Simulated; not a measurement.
# Migration of Hf in TiSi2

How high is the barrier in TiSi2 when Hf trades places with a neighbouring Ti vacancy? Supercell of 24 sites; relaxed ends, then a climbing-image band.

Computed with an electronic-structure code (DFT PBE, scalar-relativistic, plane waves, PAW, unless a step's input says otherwise).

1 further run of the same task is left out (set aside as unsound or not needed).

## 1. The system as given

Symmetry: Cmcm, No. 63, orthorhombic system. The conventional cell has a = 3.548 Å, b = 13.561 Å, c = 3.579 Å, α = 90.00°, β = 90.00°, γ = 90.00°. Ti (site symmetry m2m) has 10 Si at 2.59 to 2.83 Å as nearest neighbours. Si (site symmetry m2m) has 2 Si at 2.40 Å and 6 Ti at 2.59 to 2.83 Å as nearest neighbours. Si (site symmetry m2m) has 4 Si at 2.52 Å and 4 Ti at 2.67 to 2.68 Å as nearest neighbours.

Structure file:

```
CELL_PARAMETERS angstrom
1.77380 -6.78034 0.00000
1.77380 6.78034 0.00000
0.00000 0.00000 3.57922
ATOMIC_POSITIONS crystal
Ti 0.89682 0.10318 0.75000
Ti 0.10318 0.89682 0.25000
Si 0.55915 0.44085 0.75000
Si 0.44085 0.55915 0.25000
Si 0.24983 0.75017 0.75000
Si 0.75017 0.24983 0.25000
```

It goes back to an entry of the Materials Project, which need not be the stable form.

This cell was relaxed beforehand with the same method: volume 14.35 Å³/atom, gap on the mesh none (metal).

## 2. The defect cell, relaxed

The supercell's rows are 0 0 2; 1 0 1; 2 2 1 in vectors of the relaxed cell. Atom 1 is the Hf that will move.

The input, input.yaml:

```yaml
crystal:
  lattice:
    - [0.0, 0.0, 7.1584442797]
    - [1.7738039272, -6.7803428745, 3.5792221399]
    - [7.0952157089, 0.0, 3.5792221399]
  atoms:
    - { symbol: Hf, position: [0.9523857888, 0.7936378965, 0.0515905259] }
    - { symbol: Ti, position: [0.4523857888, 0.7936378965, 0.0515905259] }
    - { symbol: Ti, position: [0.2023857888, 0.7936378965, 0.5515905259] }
    - { symbol: Ti, position: [0.7023857888, 0.7936378965, 0.5515905259] }
    - { symbol: Ti, position: [0.2976142112, 0.2063621035, 0.4484094741] }
    - { symbol: Ti, position: [0.7976142112, 0.2063621035, 0.4484094741] }
    - { symbol: Ti, position: [0.0476142112, 0.2063621035, 0.9484094741] }
    - { symbol: Si, position: [0.2056393567, 0.1182950488, 0.2204262378] }
    - { symbol: Si, position: [0.7056393567, 0.1182950488, 0.2204262378] }
    - { symbol: Si, position: [0.4556393567, 0.1182950488, 0.7204262378] }
    - { symbol: Si, position: [0.9556393567, 0.1182950488, 0.7204262378] }
    - { symbol: Si, position: [0.0443606433, 0.8817049512, 0.2795737622] }
    - { symbol: Si, position: [0.5443606433, 0.8817049512, 0.2795737622] }
    - { symbol: Si, position: [0.2943606433, 0.8817049512, 0.7795737622] }
    - { symbol: Si, position: [0.7943606433, 0.8817049512, 0.7795737622] }
    - { symbol: Si, position: [0.4376288979, 0.4996562724, 0.3750859319] }
    - { symbol: Si, position: [0.9376288979, 0.4996562724, 0.3750859319] }
    - { symbol: Si, position: [0.6876288979, 0.4996562724, 0.8750859319] }
    - { symbol: Si, position: [0.1876288979, 0.4996562724, 0.8750859319] }
    - { symbol: Si, position: [0.8123711021, 0.5003437276, 0.1249140681] }
    - { symbol: Si, position: [0.3123711021, 0.5003437276, 0.1249140681] }
    - { symbol: Si, position: [0.0623711021, 0.5003437276, 0.6249140681] }
    - { symbol: Si, position: [0.5623711021, 0.5003437276, 0.6249140681] }
basis:
  ecutwfc: 420
  xc_grid: 2
kpoints:
  mp_grid: { grid: [4, 4, 4], shift: [0.0, 0.0, 0.0] }
hamiltonian:
  xc: pbe
scf:
  occupations: { method: gaussian, width: 0.1 }
output:
  forces: true
  stress: false
  eigenvalues: true
  write_density: true
  write_potential: true
  elf: true
  volumetric_format: npy
relax:
  adjacent_minimum: "off"
  f_tol: 0.02
  max_steps: 60
```

On the command line:

```sh
$ dft run input.yaml --threads 4 --pin off --max-ram 10240MiB --backend cpu --events-out ev --progress --plain --runs-dir out
```

The program printed, cut to the lines that bear on the results:

```text
Warning: RAYON_NUM_THREADS=4 ignored (pool sized by the plan → 4); use --threads N
[...]
Pseudopotentials: kind: paw
Pseudopotential: Hf, paw, valence charge 26, recommended cutoff 420 eV (normal), Hf.paw
Pseudopotential: Ti, paw, valence charge 12, recommended cutoff 420 eV (normal), Ti.paw
Pseudopotential: Si, paw, valence charge 4, recommended cutoff 420 eV (normal), Si.paw
Functional definition: PBE
[...]
Crystal: 23 atoms, lattice volume = 344.378 Å³
Basis set: ecut = 420 eV, 6739 PW (Γ), exchange–correlation on 96×108×108 points (8 copies of the dense FFT grid, shifted against one another)
Bands: 104, of which v1, the nominal top of the filled ones, is band 81 counted from 1 (80 counted from 0)
[...]
relax step   1: F+E_penalty+E_count = -40902.31897803 eV  Δ(F+E_penalty+E_count) = +0.000e0 eV  max|allowed force component| = 8.445e-1 eV/Å  Δτ_max = 0.0000 Å  (6 SCF iters, dr2 threshold 1.00e-5 eV, accepted)
[...]
relax step   4: F+E_penalty+E_count = -40902.86151425 eV  Δ(F+E_penalty+E_count) = -2.932e-3 eV  max|allowed force component| = 4.315e-2 eV/Å  Δτ_max = 0.0111 Å  (6 SCF iters, dr2 threshold 1.74e-6 eV, accepted)
[...]
relax step   5: F+E_penalty+E_count = -40902.86179540 eV  Δ(F+E_penalty+E_count) = -2.812e-4 eV  max|allowed force component| = 2.795e-3 eV/Å  Δτ_max = 0.0036 Å  (6 SCF iters, accepted)
SCF converged after 6 iterations
Free energy (F): -40902.861795 eV
[...]
E sigma→0 (E₀):  -40902.843757 eV
Entropy (-TS):   -0.036077 eV (-1.569 meV/atom)
```

## 3. The output, continued: Hf on a Ti site beside a Ti vacancy, charge +0, atoms relaxed

Output, continued:

```text
Fermi energy:    12.268142 eV
--- Per-component energies (eV) ---
  E_band       = -760.741792
  E_kinetic    = 2744.235679
  E_local      = -14258.510994  (includes V_loc(G=0)·N_el)
  E_nonlocal   = -787.448867
  E_hartree    = 6481.729480
  E_xc         = -1791.641025
  E_vxc        = -1778.468701  (∫ρ·V_xc dr)
  E_paw        = -21417.685410  (= ΣΔE_a)
  E_vpaw       = 355.994407  (= ΣTr[D̂ρ^β])
  E_aug_tail   = 0.000866  (compensation charges beyond the density's cutoff)
  E_ewald      = -11873.505447
  E_smearing   = -0.036077  (= −TS)
  E_closure    = -0.000000  (closes the sum)
  Σ components = -40902.861795   (vs F -40902.861795, Δ=0.00e0)
--- Forces (eV/Å), atoms counted from 1 ---
  atom   1  Hf     0.00071292    -0.00171014     0.00051065
  atom   2  Ti     0.00101566     0.00084931    -0.00148559
  atom   3  Ti    -0.00031075    -0.00060328     0.00055259
  atom   4  Ti     0.00139530     0.00042372    -0.00030646
  atom   5  Ti    -0.00064728    -0.00105781    -0.00108559
  atom   6  Ti    -0.00020468    -0.00002268    -0.00100033
  atom   7  Ti    -0.00126472    -0.00062565     0.00034000
  atom   8  Si     0.00120368     0.00069273     0.00041680
  atom   9  Si    -0.00035357    -0.00057336     0.00027439
  atom  10  Si    -0.00095109    -0.00055743     0.00182157
  atom  11  Si    -0.00039887    -0.00005851    -0.00083974
  atom  12  Si     0.00064027     0.00237907     0.00022811
  atom  13  Si    -0.00046788    -0.00016092    -0.00086373
  atom  14  Si    -0.00070778     0.00279603     0.00155069
  atom  15  Si     0.00015341    -0.00064051    -0.00144742
  atom  16  Si     0.00057990    -0.00058845     0.00041285
  atom  17  Si    -0.00093449     0.00004659     0.00090713
  atom  18  Si    -0.00018631     0.00165248     0.00058846
  atom  19  Si     0.00060514    -0.00140304     0.00143499
  atom  20  Si    -0.00145657    -0.00020736    -0.00007237
  atom  21  Si     0.00038707    -0.00051398    -0.00079469
  atom  22  Si     0.00220472     0.00007895    -0.00033882
  atom  23  Si    -0.00101627    -0.00016568    -0.00081089
  max |Σ_I F_I| component: 3.01e-5 eV/Å
--- Band table (eV; the first three rows and the last of 36) ---
  k-point 0: bands = ["-49.0863", "-44.3901", "-44.3501", "-44.3408", "-44.2927", "-44.2858", "-44.1944", "-20.7379", "-20.7214", "-20.6940", "-20.6804", "-20.6756", "-20.6720", "-20.6609", "-20.6568", "-20.6479", "-20.6312", "-20.6159", "-20.6137", "-20.5957", "-20.5855", "-20.5817", "-20.5654", "-20.5134", "-20.5057", "-17.9025", "-17.8755", "-17.8631", "-0.3815", "0.9050", "0.9068", "0.9104", "0.9115", "0.9138", "0.9184", "0.9212", "1.9225", "1.9626", "2.8114", "3.0305", "3.1794", "3.2404", "3.3715", "3.4442", "4.0127", "4.1069", "4.1744", "4.1808", "4.2618", "6.2321", "7.8438", "8.0691", "8.2346", "8.3187", "8.4087", "8.5223", "8.8302", "8.9284", "9.1339", "9.2579", "9.3556", "9.5434", "9.5638", "9.7018", "9.9513", "10.0242", "10.0925", "10.1510", "10.1926", "10.2007", "10.2622", "10.3029", "10.3666", "10.5602", "10.5941", "10.7296", "10.8973", "11.0663", "11.2881", "11.5638", "12.1635", "12.3216", "12.5164", "13.3823", "13.3891", "13.7832", "13.8425", "13.8930", "13.9065", "13.9617", "14.1067", "14.1532", "14.1969", "14.2682", "14.3289", "14.3346", "14.4049", "14.4976", "14.5512", "14.7521", "14.7847", "14.8626", "15.0010", "15.1004"]
  k-point 1: bands = ["-49.0863", "-44.3901", "-44.3501", "-44.3408", "-44.2927", "-44.2858", "-44.1944", "-20.7372", "-20.7217", "-20.6938", "-20.6802", "-20.6755", "-20.6722", "-20.6626", "-20.6571", "-20.6464", "-20.6296", "-20.6169", "-20.6146", "-20.5954", "-20.5855", "-20.5821", "-20.5652", "-20.5134", "-20.5057", "-17.9025", "-17.8755", "-17.8631", "-0.1879", "0.9050", "0.9065", "0.9082", "0.9118", "0.9138", "0.9183", "0.9212", "1.2484", "2.0072", "2.4871", "2.7621", "3.0370", "3.6402", "3.6691", "3.8190", "3.8955", "4.2761", "4.4262", "4.6277", "4.7471", "6.0417", "6.9677", "7.2055", "7.4417", "8.0403", "8.7591", "8.7952", "8.9726", "9.0219", "9.2040", "9.4276", "9.5263", "9.5437", "9.6543", "9.7347", "9.7536", "9.8027", "9.9768", "10.0906", "10.1438", "10.2051", "10.2849", "10.3308", "10.5200", "10.5793", "10.9095", "11.0220", "11.2252", "11.2778", "11.3660", "11.7682", "12.0433", "12.1481", "12.9541", "13.1808", "13.4143", "13.4804", "13.6740", "13.7880", "13.8751", "13.8958", "13.9441", "14.0627", "14.2085", "14.2680", "14.3250", "14.4504", "14.5480", "14.5781", "14.6713", "14.7502", "14.8614", "14.9981", "15.0449", "15.1464"]
  k-point 2: bands = ["-49.0863", "-44.3901", "-44.3502", "-44.3408", "-44.2927", "-44.2858", "-44.1944", "-20.7365", "-20.7219", "-20.6936", "-20.6799", "-20.6754", "-20.6724", "-20.6638", "-20.6574", "-20.6454", "-20.6272", "-20.6193", "-20.6150", "-20.5952", "-20.5856", "-20.5824", "-20.5650", "-20.5134", "-20.5057", "-17.9026", "-17.8755", "-17.8631", "0.3649", "0.3865", "0.9050", "0.9068", "0.9123", "0.9135", "0.9149", "0.9189", "0.9218", "2.1582", "2.2306", "2.6437", "2.9033", "3.5716", "3.5984", "4.0497", "4.0943", "4.8957", "4.9967", "5.0505", "5.1099", "6.1975", "6.2722", "6.3286", "6.5141", "8.2646", "8.3195", "8.6699", "8.7220", "9.1555", "9.1973", "9.3777", "9.4042", "9.4530", "9.6284", "9.7522", "9.7917", "9.8447", "10.0950", "10.1499", "10.2155", "10.2281", "10.3477", "10.4807", "10.7028", "10.7912", "11.0000", "11.2700", "11.4451", "11.5036", "11.7755", "11.8019", "12.1480", "12.5962", "12.9600", "13.1061", "13.1236", "13.2479", "13.2546", "13.5445", "13.6645", "13.7506", "13.9145", "14.1200", "14.1762", "14.2018", "14.2396", "14.3229", "14.4942", "14.6517", "14.7270", "14.9088", "14.9479", "15.0648", "15.1478", "15.1795"]
  k-point 35: bands = ["-49.0863", "-44.3901", "-44.3498", "-44.3412", "-44.2924", "-44.2861", "-44.1944", "-20.7370", "-20.6974", "-20.6924", "-20.6892", "-20.6793", "-20.6680", "-20.6628", "-20.6593", "-20.6488", "-20.6293", "-20.6170", "-20.6098", "-20.6082", "-20.5906", "-20.5812", "-20.5653", "-20.5134", "-20.5057", "-17.9026", "-17.8765", "-17.8633", "0.5877", "0.6302", "0.9054", "0.9072", "0.9108", "0.9133", "0.9140", "0.9202", "0.9219", "2.1533", "2.1928", "2.3403", "2.4053", "2.5107", "2.6709", "4.8934", "4.9446", "5.1902", "5.2112", "6.2944", "6.3518", "6.4381", "6.5944", "7.2479", "7.2933", "7.4332", "7.4991", "7.5631", "7.5761", "8.7088", "8.7902", "8.8345", "8.9579", "9.0514", "9.2496", "9.5286", "9.6773", "9.7253", "9.8600", "10.0721", "10.1939", "10.2317", "10.2857", "10.4010", "10.6952", "11.0051", "11.1489", "11.2760", "11.3842", "11.5013", "11.5854", "12.0186", "12.0911", "12.4847", "12.9339", "13.0807", "13.1821", "13.2330", "13.4061", "13.6043", "13.8424", "13.9407", "13.9853", "14.0998", "14.2776", "14.4000", "14.4077", "14.5438", "14.7369", "14.7684", "14.8624", "14.9394", "15.1324", "15.1822", "15.2789", "15.3461"]
--- Relaxed structure (5 steps of the walk, 5 accepted, 0 SCFs on fresh bases) ---
  F+E_penalty+E_count = -40902.86179540 eV   max|allowed force component| = 2.795e-3 eV/Å
  atoms:
    - { symbol: Hf, position: [0.9585575329958125, 0.7935999347761463, 0.0499830814067769] }
    - { symbol: Ti, position: [0.4488541457241065, 0.7920865009531279, 0.050755893669539726] }
    - { symbol: Ti, position: [0.2046198444582158, 0.788435661999665, 0.5569947965046473] }
    - { symbol: Ti, position: [0.7037592941003802, 0.7879292443689206, 0.5508866054194375] }
    - { symbol: Ti, position: [0.29928818447303995, 0.2017259012538224, 0.4510592948791389] }
    - { symbol: Ti, position: [0.799165297832373, 0.20043524965893475, 0.4489421161321] }
    - { symbol: Ti, position: [0.04747409772855238, 0.20309022980049082, 0.9493804430794375] }
    - { symbol: Si, position: [0.21811373901034836, 0.1313519082578071, 0.20344459679517907] }
    - { symbol: Si, position: [0.6972615274934498, 0.12697863237767765, 0.20865092488783585] }
    - { symbol: Si, position: [0.4532285707590092, 0.134756851113975, 0.7323719243791758] }
    - { symbol: Si, position: [0.9350164111416506, 0.12999692308455213, 0.72822540007435] }
    - { symbol: Si, position: [0.04041017405855696, 0.8944572157039615, 0.285391081537543] }
    - { symbol: Si, position: [0.5366403005659723, 0.8874851233783635, 0.2794425017870603] }
    - { symbol: Si, position: [0.2968412894756943, 0.9002989050226903, 0.7671167453640357] }
    - { symbol: Si, position: [0.7874143694129727, 0.8882424597924009, 0.7760297888265182] }
    - { symbol: Si, position: [0.43726102471185535, 0.49886820174029634, 0.3767449202615382] }
    - { symbol: Si, position: [0.938903335075693, 0.4918587017584155, 0.37934832759888326] }
    - { symbol: Si, position: [0.689461545164131, 0.48740369311453635, 0.8757172417502557] }
    - { symbol: Si, position: [0.2000463963600152, 0.4812004135615884, 0.8762505894796061] }
    - { symbol: Si, position: [0.8103309926386077, 0.4962330612098658, 0.12533693915305527] }
    - { symbol: Si, position: [0.3232429900872388, 0.48418770099766323, 0.1265635486538116] }
    - { symbol: Si, position: [0.061051815377414886, 0.5017293012879994, 0.6253800035190135] }
    - { symbol: Si, position: [0.5654429101549128, 0.4912860812870997, 0.6275737607410597] }
```

Run time: 7.1 min. Hardware: 4 threads of Intel Xeon at 2.50GHz (Skylake/Cascade Lake), shared host; peak memory 1.8 GiB.

Step by step:

| step | energy from step 1 (eV/cell) | largest force component (eV/Å) |
| --- | --- | --- |
| 1 | 0.0000 | 0.8445 |
| 2 | -0.4842 | 0.6473 |
| 3 | -0.5396 | 0.1643 |
| 4 | -0.5425 | 0.0432 |
| 5 | -0.5428 | 0.0028 |

Step 1 is the start.

The atom that moved most is Si10, by 0.18 Å.

For the maps the cell is shifted so that the defect's site lies at its middle.

Density in a lattice plane of the grid's cell (edges 7.16 and 7.95 Å, at 0.488 of the third edge), which holds Hf and Ti.

Values in e/Å³, 12 rows by 10 columns:
```
 0.24  0.24  1.35  2.95  0.32  0.23  0.24  1.01  2.47  0.32
 0.35  0.36  0.26  0.21  0.23  0.33  0.35  0.27  0.20  0.23
 0.33  0.32  0.35  0.20  0.18  0.32  0.34  0.34  0.19  0.18
 0.25  0.35  0.35  0.26  0.32  0.28  0.33  0.33  0.23  0.21
 1.90  0.24  0.23  0.32  4.94  4.97  0.33  0.22  0.27  2.76
 9.79  0.84  0.17  0.20  6.71 32.91  2.86  0.18  0.18  4.10
 3.22  0.95  0.23  0.24  0.53  6.51  2.76  0.25  0.22  0.39
 0.22  0.20  0.28  0.37  0.33  0.27  0.29  0.28  0.34  0.30
 0.26  0.16  0.24  0.35  0.35  0.26  0.17  0.23  0.35  0.35
 0.30  0.22  0.22  0.31  0.36  0.29  0.22  0.24  0.29  0.34
 0.22  0.77  3.61  0.52  0.23  0.22  0.79  4.37  0.66  0.22
 0.16  0.51  9.14  5.39  0.20  0.16  0.43  8.80  5.86  0.22
```
Columns run along the first of these edges and rows up along the second, over one cell in 10 and 12 even steps from the bottom left corner. Atoms in the plane (fractional): Hf at (0.49, 0.50), Ti at (0.98, 0.50), Ti at (0.73, 0.01), Ti at (0.23, 0.00).

ELF in the same plane.

Ten even steps from ' ' (0.03) to '@' (0.84):
```
++==..::****++##--..--++==....**##**##--..--
##%%**::..==++++::..==####**--..--====::::++
%%@@@@%%==..    ..--**%%%%%%%%**::    ..--##
%%####%%%%**--::::++##%%####%%%%##==::::++##
%%##++**%%%%**==--==**%%%%****%%%%**==--==**
##%%%%##%%%%**--....--**%%%%%%%%%%**--::::==
::**%%@@@@%%==..........==##%%%%%%++..      
--..--####**--::==####**::::++##**--..--++++
##++..::====::..**@@@@@@%%--..--==::..++**==
  **==  ::--::..==@@@@@@@@##....--::  --**..
++##++..::====::..++@@@@@@%%--..--==::..++##
++++--..--**%%##==..--####**::::++####==..::
..    ..++%%@@@@%%**::........--**%%@@%%**--
++--::--**%%%%##%%%%##==::..::++%%%%%%%%%%##
##++====**%%%%**++##%%##++--==**%%%%##**##%%
%%++--::--**%%%%##%%%%##++::..--++%%%%####%%
##==..    ..==##%%@@%%##--..    ..--**%%%%%%
++::::++++==::::++####++::::++**++--::==**##
--..::##++++##--..--==--..::##++==##==..--==
--....**==  --**....----....++++  ::**::..--
```
Columns run along the first of these edges and rows up along the second, over one cell in 22 and 20 even steps from the bottom left corner. Atoms in the plane (fractional): Hf at (0.49, 0.50), Ti at (0.98, 0.50), Ti at (0.73, 0.01), Ti at (0.23, 0.00).

Both are smooth fields of the valence electrons: close to the nuclei they are not physical.

The highest ELF values outside the cores: 0.84 on the Si–Si line, 1.1 Å from Si; 0.83 beside Si, off the lines to its neighbours, 1.0 Å from Si; 0.81 on the Si–Ti line, 0.9 Å from Si.

[end of part 1 of 3]
